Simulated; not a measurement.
# HfBiO: what a guessed cell relaxes into, part 2 of 3

The task: take a trial cell of HfBiO to zero force and stress.

DFT PBE, scalar-relativistic, plane waves, PAW. The steps go on from the part before.

**3. Full relaxation**

input.yaml

```yaml
crystal:
  lattice:
    - [4.32446582, 0.0, 0.0]
    - [-2.16223291, 3.74509726, 0.0]
    - [0.0, 0.0, 7.21694718]
  atoms:
    - { symbol: Hf, position: [0.0, 0.0, 0.5] }
    - { symbol: Hf, position: [0.0, 0.0, 0.0] }
    - { symbol: Bi, position: [0.66666667, 0.33333333, 0.75] }
    - { symbol: Bi, position: [0.33333333, 0.66666667, 0.25] }
    - { symbol: O, position: [0.66666667, 0.33333333, 0.25] }
    - { symbol: O, position: [0.33333333, 0.66666667, 0.75] }
basis:
  ecutwfc: 420
kpoints:
  mp_grid: { grid: [12, 12, 6] }
hamiltonian:
  xc: pbe
scf:
  occupations: { method: gaussian, width: 0.1 }
output:
  forces: true
  stress: true
  eigenvalues: true
  write_density: true
  write_potential: true
  elf: true
  volumetric_format: npy
relax:
  adjacent_minimum: "off"
  f_tol: 0.01
  max_steps: 80
  cell: { stress_tol: 0.05 }
```

Run with:

```bash
> dft run input.yaml --threads 1 --pin off --max-ram 2560MiB --backend cpu --events-out ev --progress --plain --runs-dir out
```

Log:

```text
Warning: RAYON_NUM_THREADS=1 ignored (pool sized by the plan → 1); use --threads N
Engine: dft, x86_64-unknown-linux-gnu
Pseudopotentials: kind: paw
Pseudopotential: Hf, paw, valence charge 26, recommended cutoff 420 eV (normal), Hf.paw
Pseudopotential: Bi, paw, valence charge 15, recommended cutoff 420 eV (normal), Bi.paw
Pseudopotential: O, paw, valence charge 6, recommended cutoff 420 eV (normal), O.paw
Functional definition: PBE
  parameter kappa = 0.804
  parameter beta = 0.06672455060314922
  exchange = pbe_x(kappa = kappa, mu = beta*pi^2/3)
  correlation = pbe_c(beta = beta)
Crystal: 6 atoms, lattice volume = 116.882 Å³
Basis set: ecut = 420 eV, 2263 PW (Γ), exchange–correlation on 60×60×100 points (8 copies of the dense FFT grid, shifted against one another)
Bands: 57, of which v1, the nominal top of the filled ones, is band 47 counted from 1 (46 counted from 0)
Symmetry: 24 space group operations
Space group: P63/mmc (ITA 194), of the structure as read, at distance tolerance 4.9e-5 Å
k-points: 76 of 864
Non-local potential: Hf, projectors of the file, l = 0: 3, l = 1: 2, l = 2: 2, l = 3: 3
Non-local potential: Bi, projectors of the file, l = 0: 2, l = 1: 2, l = 2: 2, l = 3: 2
Non-local potential: O, projectors of the file, l = 0: 2, l = 1: 2, l = 2: 1
PAW form: soft (Blöchl's): semilocal exchange-correlation on the pseudo side does not see the compensation charge
PAW one-centre angular grid: Hf, 590 points (default); XC on 64 Gauss nodes
PAW one-centre angular grid: Bi, 590 points (default); XC on 64 Gauss nodes
PAW one-centre angular grid: O, 110 points (default); XC on 64 Gauss nodes
Initial density: superposition of atomic densities (neutral atoms: chi_scale 0, normalization atom), corrected by the library's trained network
Initial wavefunctions: pseudopotential atomic-orbital guess
Functional: x = pbe(κ = 0.804, μ = 0.2195149727645171), c = pbe(β = 0.06672455060314922)
SCF iter   1: F=—  HF=-57365.718842 eV  |F-HF|=—  |Δ(HF+E_count)|=         —  Δρ=8.14e-3  dr2=4.70e-2  ethr=1.77e-3  ⟨swp⟩=5.8  Hψ=14433  notcnv=0
preconditioner: auto → Kerker (q_TF=auto, 2.631 Å⁻¹)  [metal: Δε(μ)=0.014 eV  Ē_g=17.340 eV  σ=0.100 eV  W_gap=0.08  n_scr=36 (ndim 8)  ℏωp=32.6 eV  f_vac=0.000  D(μ)=3.12/eV (n_scr^D=22)]
SCF iter   2: F=—  HF=-57365.715249 eV  |F-HF|=—  |Δ(HF+E_count)|=   3.59e-3  Δρ=4.13e-3  dr2=1.34e-2  ethr=5.00e-5  ⟨swp⟩=1.9  Hψ=5416  notcnv=0
SCF iter   3: F=—  HF=-57365.713803 eV  |F-HF|=—  |Δ(HF+E_count)|=   1.45e-3  Δρ=5.28e-4  dr2=3.36e-4  ethr=1.42e-5  ⟨swp⟩=2.1  Hψ=6351  notcnv=0
SCF iter   4: F=—  HF=-57365.713887 eV  |F-HF|=—  |Δ(HF+E_count)|=   8.47e-5  Δρ=2.34e-4  dr2=4.64e-5  ethr=3.57e-7  ⟨swp⟩=2.0  Hψ=7780  notcnv=0
SCF iter   5: F=—  HF=-57365.713828 eV  |F-HF|=—  |Δ(HF+E_count)|=   5.94e-5  Δρ=1.00e-4  dr2=8.86e-6  ethr=4.94e-8  ⟨swp⟩=2.0  Hψ=7777  notcnv=0
SCF iter   6: F=—  HF=-57365.713935 eV  |F-HF|=—  |Δ(HF+E_count)|=   1.08e-4  Δρ=2.04e-5  dr2=4.02e-7  ethr=9.43e-9  ⟨swp⟩=2.0  Hψ=6259  notcnv=0
SCF iter   7: F=-57365.713936 eV  HF=-57365.713936 eV  |F-HF|=4.95e-10  |Δ(HF+E_count)|=   1.43e-7  Δρ=6.65e-6  dr2=4.97e-8  ethr=1.06e-10  ⟨swp⟩=12.9  Hψ=30535  notcnv=0
SCF 1 converged in 7 iterations: F = -57365.713936 eV  dr2 = 4.97e-8
relax step   1: F+E_penalty+E_count = -57365.71393560 eV  Δ(F+E_penalty+E_count) = +0.000e0 eV  max|allowed force component| = 5.243e-17 eV/Å  Δτ_max = 0.0000 Å  P = -1.986 GPa  Ω = 116.882 Å³  (7 SCF iters, dr2 threshold 1.00e-7 eV, accepted)
Crystal: 6 atoms, lattice volume = 112.331 Å³
Basis set: ecut = 420 eV, 2213 PW (Γ), exchange–correlation on 60×60×100 points (8 copies of the dense FFT grid, shifted against one another)
Initial density: handed on by an earlier stage of this run
Initial wavefunctions: those handed on with the density
iter 1 solved again at ethr=2.51e-4 eV; its pass at ethr=3.10e-3 eV (dr2=2.36e-1 eV) is discarded
SCF iter   1: F=—  HF=-57365.918748 eV  |F-HF|=—  |Δ(HF+E_count)|=         —  Δρ=1.13e-2  dr2=2.40e-1  ethr=2.51e-4  ⟨swp⟩=1.6  Hψ=20965  notcnv=0
preconditioner: auto → Kerker (q_TF=auto, 2.648 Å⁻¹)  [metal: Δε(μ)=0.039 eV  Ē_g=17.417 eV  σ=0.100 eV  W_gap=0.21  n_scr=34 (ndim 8)  ℏωp=33.2 eV  f_vac=0.000  D(μ)=1.92/eV (n_scr^D=8)]
SCF iter   2: F=—  HF=-57365.892940 eV  |F-HF|=—  |Δ(HF+E_count)|=   2.58e-2  Δρ=5.70e-3  dr2=7.72e-2  ethr=2.51e-4  ⟨swp⟩=1.0  Hψ=4333  notcnv=0
SCF iter   3: F=—  HF=-57365.883845 eV  |F-HF|=—  |Δ(HF+E_count)|=   9.09e-3  Δρ=1.42e-3  dr2=2.96e-3  ethr=8.21e-5  ⟨swp⟩=2.0  Hψ=6499  notcnv=0
SCF iter   4: F=—  HF=-57365.877950 eV  |F-HF|=—  |Δ(HF+E_count)|=   5.89e-3  Δρ=8.93e-4  dr2=1.56e-3  ethr=3.15e-6  ⟨swp⟩=3.0  Hψ=8715  notcnv=0
SCF iter   5: F=—  HF=-57365.877532 eV  |F-HF|=—  |Δ(HF+E_count)|=   4.18e-4  Δρ=2.75e-4  dr2=7.41e-5  ethr=1.66e-6  ⟨swp⟩=2.0  Hψ=6534  notcnv=0
SCF iter   6: F=—  HF=-57365.877391 eV  |F-HF|=—  |Δ(HF+E_count)|=   1.42e-4  Δρ=1.06e-4  dr2=1.79e-5  ethr=7.88e-8  ⟨swp⟩=3.0  Hψ=9984  notcnv=0
SCF iter   7: F=—  HF=-57365.877428 eV  |F-HF|=—  |Δ(HF+E_count)|=   3.75e-5  Δρ=2.27e-5  dr2=8.07e-7  ethr=1.90e-8  ⟨swp⟩=2.5  Hψ=7882  notcnv=0
SCF iter   8: F=—  HF=-57365.877429 eV  |F-HF|=—  |Δ(HF+E_count)|=   5.16e-7  Δρ=8.05e-6  dr2=1.03e-7  ethr=6.38e-10  ⟨swp⟩=13.6  Hψ=46792  notcnv=0
SCF iter   9: F=-57365.877428 eV  HF=-57365.877428 eV  |F-HF|=4.68e-8  |Δ(HF+E_count)|=   2.97e-7  Δρ=2.61e-6  dr2=6.10e-9  ethr=1.10e-10  ⟨swp⟩=10.6  Hψ=37882  notcnv=0
SCF 2 converged in 9 iterations: F = -57365.877428 eV  dr2 = 6.10e-9
  Residual-converged pass: ⟨swp⟩=1.1  Hψ=4647  notcnv=0  max |occ|·‖R‖ = 7.0e-9 eV (tolerance 1.0e-8 eV)  dr2=6.10e-9  dr2_onsite=6.69e-8  max |Δocc| = 4.7e-11
relax step   2: F+E_penalty+E_count = -57365.87742824 eV  Δ(F+E_penalty+E_count) = -1.635e-1 eV  max|allowed force component| = 7.093e-17 eV/Å  Δτ_max = 0.0000 Å  P = +1.229 GPa  Ω = 112.331 Å³  energy of the carried Pulay correction = +7.282e-3 eV  (9 SCF iters, dr2 threshold 6.00e-7 eV, accepted)
Crystal: 6 atoms, lattice volume = 113.218 Å³
Basis set: ecut = 420 eV, 2237 PW (Γ), exchange–correlation on 60×60×100 points (8 copies of the dense FFT grid, shifted against one another)
iter 1 solved again at ethr=1.15e-5 eV; its pass at ethr=3.10e-3 eV (dr2=1.08e-2 eV) is discarded
SCF iter   1: F=—  HF=-57365.904146 eV  |F-HF|=—  |Δ(HF+E_count)|=         —  Δρ=3.33e-3  dr2=1.10e-2  ethr=1.15e-5  ⟨swp⟩=2.2  Hψ=26637  notcnv=0
preconditioner: auto → Kerker (q_TF=auto, 2.645 Å⁻¹)  [metal: Δε(μ)=0.041 eV  Ē_g=17.395 eV  σ=0.100 eV  W_gap=0.23  n_scr=34 (ndim 8)  ℏωp=33.1 eV  f_vac=0.000  D(μ)=2.19/eV (n_scr^D=10)]
SCF iter   2: F=—  HF=-57365.902435 eV  |F-HF|=—  |Δ(HF+E_count)|=   1.71e-3  Δρ=1.84e-3  dr2=3.96e-3  ethr=1.15e-5  ⟨swp⟩=1.3  Hψ=4575  notcnv=0
SCF iter   3: F=—  HF=-57365.901658 eV  |F-HF|=—  |Δ(HF+E_count)|=   7.77e-4  Δρ=4.79e-4  dr2=2.96e-4  ethr=4.21e-6  ⟨swp⟩=2.0  Hψ=6616  notcnv=0
SCF iter   4: F=—  HF=-57365.901619 eV  |F-HF|=—  |Δ(HF+E_count)|=   3.90e-5  Δρ=2.15e-4  dr2=6.68e-5  ethr=3.15e-7  ⟨swp⟩=2.1  Hψ=8110  notcnv=0
SCF iter   5: F=—  HF=-57365.901583 eV  |F-HF|=—  |Δ(HF+E_count)|=   3.61e-5  Δρ=1.25e-4  dr2=1.36e-5  ethr=7.10e-8  ⟨swp⟩=2.0  Hψ=7861  notcnv=0
SCF iter   6: F=—  HF=-57365.901581 eV  |F-HF|=—  |Δ(HF+E_count)|=   2.29e-6  Δρ=4.08e-5  dr2=1.86e-6  ethr=1.44e-8  ⟨swp⟩=2.0  Hψ=7061  notcnv=0
SCF iter   7: F=-57365.901581 eV  HF=-57365.901581 eV  |F-HF|=1.79e-8  |Δ(HF+E_count)|=   8.89e-8  Δρ=8.25e-6  dr2=9.14e-8  ethr=6.38e-10  ⟨swp⟩=14.3  Hψ=46872  notcnv=0
SCF 3 converged in 7 iterations: F = -57365.901581 eV  dr2 = 9.14e-8
  Residual-converged pass: ⟨swp⟩=1.1  Hψ=4641  notcnv=0  max |occ|·‖R‖ = 7.1e-9 eV (tolerance 1.0e-8 eV)  dr2=9.14e-8  dr2_onsite=2.91e-8  max |Δocc| = 1.3e-10
relax step   3: F+E_penalty+E_count = -57365.90158069 eV  Δ(F+E_penalty+E_count) = -2.415e-2 eV  max|allowed force component| = 2.591e-16 eV/Å  Δτ_max = 0.0000 Å  P = -0.086 GPa  Ω = 113.218 Å³  energy of the carried Pulay correction = +6.469e-3 eV  (7 SCF iters, dr2 threshold 6.00e-7 eV, accepted)
[... 10 lines left out ...]
relax step   4: F+E_penalty+E_count = -57365.90229897 eV  Δ(F+E_penalty+E_count) = -7.183e-4 eV  max|allowed force component| = 2.961e-16 eV/Å  Δτ_max = 0.0000 Å  P = -0.033 GPa  Ω = 113.231 Å³  energy of the carried Pulay correction = +6.376e-3 eV  (6 SCF iters, dr2 threshold 2.10e-7 eV, accepted)
[... 12 lines left out ...]
relax step   5: F+E_penalty+E_count = -57365.90010297 eV  Δ(F+E_penalty+E_count) = +2.196e-3 eV  max|allowed force component| = 2.776e-16 eV/Å  Δτ_max = 0.0000 Å  P = -0.061 GPa  Ω = 113.231 Å³  stress off target by 1.48e-1 GPa  SCF on the basis re-selected at this cell (its energy is not comparable with the rows above)  (7 SCF iters)
[... 12 lines left out ...]
relax step   6: F+E_penalty+E_count = -57365.90032407 eV  Δ(F+E_penalty+E_count) = -2.211e-4 eV  max|allowed force component| = 2.220e-16 eV/Å  Δτ_max = 0.0000 Å  P = +0.005 GPa  Ω = 113.144 Å³  energy of the carried Pulay correction = +1.596e-4 eV  (6 SCF iters, dr2 threshold 5.47e-8 eV, accepted)
iter 1 solved again at ethr=2.15e-8 eV; its pass at ethr=3.10e-3 eV (dr2=2.02e-5 eV) is discarded
SCF iter   1: F=—  HF=-57365.900158 eV  |F-HF|=—  |Δ(HF+E_count)|=         —  Δρ=8.27e-6  dr2=1.57e-8  ethr=2.15e-8  ⟨swp⟩=4.4  Hψ=28009  notcnv=0
preconditioner: auto → Kerker (q_TF=auto, 2.645 Å⁻¹)  [metal: Δε(μ)=0.023 eV  Ē_g=17.403 eV  σ=0.100 eV  W_gap=0.13  n_scr=34 (ndim 8)  ℏωp=33.1 eV  f_vac=0.000  D(μ)=2.08/eV (n_scr^D=8)]
SCF iter   2: F=—  HF=-57365.900134 eV  |F-HF|=—  |Δ(HF+E_count)|=   2.36e-5  Δρ=4.01e-6  dr2=5.19e-9  ethr=1.67e-11  ⟨swp⟩=3.1  Hψ=9085  notcnv=0
SCF iter   3: F=—  HF=-57365.900134 eV  |F-HF|=—  |Δ(HF+E_count)|=   6.66e-9  Δρ=1.36e-6  dr2=1.45e-9  ethr=5.52e-12  ⟨swp⟩=2.0  Hψ=6850  notcnv=0
SCF iter   4: F=—  HF=-57365.900134 eV  |F-HF|=—  |Δ(HF+E_count)|=  6.40e-10  Δρ=4.27e-7  dr2=3.72e-10  ethr=1.54e-12  ⟨swp⟩=2.0  Hψ=6276  notcnv=0
SCF iter   5: F=—  HF=-57365.900134 eV  |F-HF|=—  |Δ(HF+E_count)|=  8.73e-11  Δρ=2.19e-7  dr2=7.62e-11  ethr=1.00e-12  ⟨swp⟩=2.0  Hψ=5121  notcnv=0
SCF iter   6: F=-57365.900134 eV  HF=-57365.900134 eV  |F-HF|=0.00e0  |Δ(HF+E_count)|=  2.91e-11  Δρ=4.01e-8  dr2=1.23e-12  ethr=1.00e-12  ⟨swp⟩=6.2  Hψ=20301  notcnv=0
SCF 7 converged in 6 iterations: F = -57365.900134 eV  dr2 = 1.23e-12
relax step   7: F+E_penalty+E_count = -57365.90013392 eV  Δ(F+E_penalty+E_count) = +1.902e-4 eV  max|allowed force component| = 2.375e-16 eV/Å  Δτ_max = 0.0000 Å  P = +0.003 GPa  Ω = 113.144 Å³  stress off target by 5.71e-3 GPa  SCF on the basis re-selected at this cell (its energy is not comparable with the rows above)  (6 SCF iters)
basis re-selected at this cell: Δ(F+E_penalty+E_count) = +1.902e-4 eV, ΔP = -0.002 GPa vs the last step (what re-selecting the basis moved, of the pressure what is left beyond the Pulay correction that the steps carried, after the strain that the cell walked since its last selection, with what the two solves' SCF thresholds leave and, on support functions, any second-order correction that the steps lacked; it is no measure of the basis error at this ecutwfc). This SCF's stress stands 5.71e-3 GPa from its target on what of the cell is left free (relax.cell.stress_tol is 5.00e-2 GPa) and its largest allowed force component is 2.37e-16 eV/Å (relax.f_tol is 1.00e-2 eV/Å): within both
SCF converged after 6 iterations
Free energy (F): -57365.900134 eV
Harris-Foulkes:  -57365.900134 eV  (|F-HF|=0.00e0)
Internal energy: -57365.889745 eV  (E = F + TS)
E sigma→0 (E₀):  -57365.894939 eV
Entropy (-TS):   -0.010389 eV (-1.732 meV/atom)
Fermi energy:    15.601157 eV
--- Per-component energies (eV) ---
  E_band       = -161.991668
  E_kinetic    = 1794.124915
  E_local      = -14474.797866  (includes V_loc(G=0)·N_el)
  E_nonlocal   = -1273.726048
  E_hartree    = 6292.269681
  E_xc         = -1046.386776
  E_vxc        = -1004.862991  (∫ρ·V_xc dr)
  E_paw        = -35493.044417  (= ΣΔE_a)
  E_vpaw       = 2212.727230  (= ΣTr[D̂ρ^β])
  E_aug_tail   = 0.003775  (compensation charges beyond the density's cutoff)
  E_ewald      = -13164.333009
  E_smearing   = -0.010389  (= −TS)
  E_closure    = 0.000000  (closes the sum)
  Σ components = -57365.900134   (vs F -57365.900134, Δ=0.00e0)
--- Forces (eV/Å), atoms counted from 1 ---
  atom   1  Hf     0.00000000    -0.00000000     0.00000000
  atom   2  Hf     0.00000000    -0.00000000     0.00000000
  atom   3  Bi     0.00000000    -0.00000000     0.00000000
  atom   4  Bi     0.00000000     0.00000000    -0.00000000
  atom   5  O      0.00000000     0.00000000    -0.00000000
  atom   6  O     -0.00000000    -0.00000000     0.00000000
  max |Σ_I F_I| component: 3.70e-17 eV/Å
--- Stress (GPa, compression-positive) ---
        0.005706      -0.000000      -0.000000
       -0.000000       0.005706      -0.000000
       -0.000000      -0.000000      -0.001216
  P = ⅓ Tr σ = 0.0034 GPa (0.034 kbar)
--- Band table (eV; the first three rows and the last of 76) ---
  k-point 0: bands = ["-47.4790", "-47.4704", "-16.1736", "-16.1736", "-16.1496", "-16.1496", "-16.0883", "-15.8521", "-7.0544", "-7.0544", "-7.0421", "-7.0421", "-7.0394", "-7.0394", "-7.0065", "-7.0065", "-7.0026", "-6.9926", "-2.3687", "-2.0424", "2.4947", "2.5017", "2.5111", "2.5116", "2.5292", "2.5292", "2.5391", "2.5391", "2.5578", "2.5578", "2.5612", "2.5753", "2.5753", "2.5889", "4.8226", "5.7735", "9.1137", "10.9371", "10.9371", "11.8925", "11.8925", "12.8638", "13.5599", "13.5599", "14.1804", "15.4611", "16.0146", "16.0146", "16.3292", "16.3292", "16.6247", "17.4121", "17.4121", "17.8523", "17.8523", "18.0272", "20.2135"]
  k-point 1: bands = ["-47.4784", "-47.4710", "-16.1720", "-16.1720", "-16.1512", "-16.1512", "-16.0728", "-15.8683", "-7.0534", "-7.0534", "-7.0405", "-7.0405", "-7.0396", "-7.0396", "-7.0089", "-7.0089", "-7.0018", "-6.9931", "-2.3473", "-2.0646", "2.4949", "2.5010", "2.5112", "2.5116", "2.5299", "2.5299", "2.5385", "2.5385", "2.5589", "2.5589", "2.5630", "2.5741", "2.5741", "2.5869", "4.8573", "5.6526", "9.4166", "10.9931", "10.9931", "11.8184", "11.8184", "12.7380", "13.6460", "13.6460", "14.3542", "15.3529", "15.5052", "15.5052", "15.8064", "16.6358", "16.6358", "17.3707", "17.3707", "18.2224", "18.2224", "18.7324", "19.1190"]
  k-point 2: bands = ["-47.4769", "-47.4726", "-16.1676", "-16.1676", "-16.1557", "-16.1557", "-16.0303", "-15.9122", "-7.0506", "-7.0506", "-7.0431", "-7.0431", "-7.0332", "-7.0332", "-7.0154", "-7.0154", "-6.9997", "-6.9947", "-2.2883", "-2.1252", "2.4958", "2.4992", "2.5113", "2.5115", "2.5317", "2.5317", "2.5366", "2.5366", "2.5621", "2.5621", "2.5679", "2.5708", "2.5708", "2.5817", "4.9641", "5.3964", "10.1951", "11.1510", "11.1510", "11.6250", "11.6250", "12.1944", "13.9010", "13.9010", "14.6526", "14.8634", "14.8634", "15.0841", "15.3857", "16.8832", "16.8832", "17.2546", "17.2546", "17.3004", "19.0917", "19.0917", "20.6707"]
  k-point 75: bands = ["-47.4744", "-47.4744", "-16.1760", "-16.1760", "-16.1719", "-16.1719", "-15.9686", "-15.9686", "-7.0729", "-7.0729", "-7.0332", "-7.0332", "-7.0252", "-7.0252", "-7.0250", "-7.0250", "-6.9618", "-6.9618", "-1.9075", "-1.9075", "2.5046", "2.5046", "2.5079", "2.5079", "2.5285", "2.5285", "2.5365", "2.5365", "2.5629", "2.5629", "2.5655", "2.5655", "2.5795", "2.5795", "4.4272", "4.4272", "9.6536", "9.6536", "12.2092", "12.2092", "13.2186", "13.2186", "13.4446", "13.4446", "13.9239", "13.9239", "15.6511", "15.6511", "16.4696", "16.4696", "17.8476", "17.8476", "17.8504", "17.8504", "17.8879", "17.8879", "21.7531"]
--- Relaxed structure (5 steps of the walk, 5 accepted, 2 SCFs on fresh bases) ---
  F+E_penalty+E_count = -57365.90013392 eV   max|allowed force component| = 2.375e-16 eV/Å   (the final SCF, on the basis selected at the relaxed cell)
  cell:  # Å, volume = 113.1440 Å³
    - [4.404452411676378, -4.506981126192794e-34, 1.5614737760038024e-34]
    - [-2.202226205838189, 3.8143676782713807, -2.01007866742236e-34]
    - [2.6058880403502545e-34, -2.3689891275911402e-34, 6.734683827881258]
  atoms:
    - { symbol: Hf, position: [1.1025367267457035e-34, -8.45929402332881e-35, 0.5] }
    - { symbol: Hf, position: [1.6848320582656926e-34, -3.7720862531466183e-35, 1.6794709119392546e-37] }
    - { symbol: Bi, position: [0.6666666666666666, 0.33333333333333326, 0.7500000000000001] }
    - { symbol: Bi, position: [0.33333333333333326, 0.6666666666666665, 0.25] }
    - { symbol: O, position: [0.6666666666666666, 0.33333333333333326, 0.25] }
    - { symbol: O, position: [0.33333333333333326, 0.6666666666666665, 0.7500000000000001] }
```

Wall time 8.4 min (1 thread of Intel Xeon at 2.50GHz (Skylake/Cascade Lake), shared host); peak memory 0.69 GiB.

The steps of the relaxation:

```
step  energy from step 1 (eV/cell)  largest force component (eV/Å)  pressure (GPa)  volume (Å³)
   1                        0.0000                          0.0000           -1.99       116.88
   2                       -0.1635                          0.0000            1.23       112.33
   3                       -0.1876                          0.0000           -0.09       113.22
   4                       -0.1884                          0.0000           -0.03       113.23
   5                       -0.1862                          0.0000           -0.06       113.23
   6                       -0.1864                          0.0000            0.01       113.14
   7                       -0.1862                          0.0000            0.00       113.14
```

Step 1 is the start. Steps 5, 7 each repeat the geometry before them on a plane-wave basis chosen anew, so the energy can jump there without any move.

|  | before | after | change |
| --- | --- | --- | --- |
| a (Å) | 4.324 | 4.404 | +1.8 % |
| b (Å) | 4.324 | 4.404 | +1.8 % |
| c (Å) | 7.217 | 6.735 | -6.7 % |
| volume (Å³/atom) | 19.48 | 18.86 | -3.2 % |
| shortest distance (Å) | 2.497 | 2.543 | +1.8 % |
| space group (0.01 Å) | P6_3/mmc | P6_3/mmc | same |

The run keeps the 24 symmetry operations of the start, so it could not have lowered the symmetry.

Density in a lattice plane of the grid's cell (edges 4.40 and 6.73 Å, at 0.333 of the third edge), which holds Bi and O.

Ten even steps from '0' (0.09 e/Å³) to '9' (7.63 e/Å³):
```
0000000000000000
0000000000000000
0000000002332100
0000000025786300
0000000036997410
0000000025786300
0000000002332100
0000000000000000
0000000000000000
0000000000000000
0000000000000000
0000000000000000
0000000000111000
0000000002563100
0000000014895100
0000000002563100
0000000000111000
0000000000000000
0000000000000000
0000000000000000
```
Columns run along the first of these edges and rows up along the second, over one cell in 16 and 20 even steps from the bottom left corner. Atoms in the plane (fractional): Bi at (0.67, 0.75), O at (0.67, 0.25).

ELF in the same plane.

Values, 12 rows by 8 columns:
```
0.18 0.05 0.07 0.29 0.49 0.45 0.46 0.47
0.24 0.13 0.15 0.32 0.43 0.26 0.32 0.41
0.21 0.17 0.17 0.28 0.36 0.12 0.10 0.41
0.24 0.13 0.15 0.32 0.43 0.26 0.32 0.41
0.18 0.05 0.07 0.29 0.49 0.45 0.46 0.47
0.10 0.11 0.10 0.13 0.20 0.20 0.20 0.19
0.18 0.30 0.27 0.14 0.14 0.28 0.24 0.11
0.24 0.46 0.41 0.18 0.56 0.83 0.81 0.34
0.22 0.42 0.38 0.18 0.71 0.54 0.71 0.49
0.24 0.46 0.41 0.18 0.56 0.83 0.81 0.34
0.18 0.30 0.27 0.14 0.14 0.28 0.24 0.11
0.10 0.11 0.10 0.13 0.20 0.20 0.20 0.19
```
Columns run along the first of these edges and rows up along the second, over one cell in 8 and 12 even steps from the bottom left corner. Atoms in the plane (fractional): Bi at (0.67, 0.75), O at (0.67, 0.25).

Both are smooth fields of the valence electrons: close to the nuclei they are not physical.

Maxima of ELF outside the ion cores: 0.84 in the shell around O, 0.5 Å from O; 0.54 on the Bi–Hf line, 1.4 Å from Bi; 0.48 beside Bi, off the lines to its neighbours, 1.6 Å from Bi.

(Part 2 of 3 ends here.)
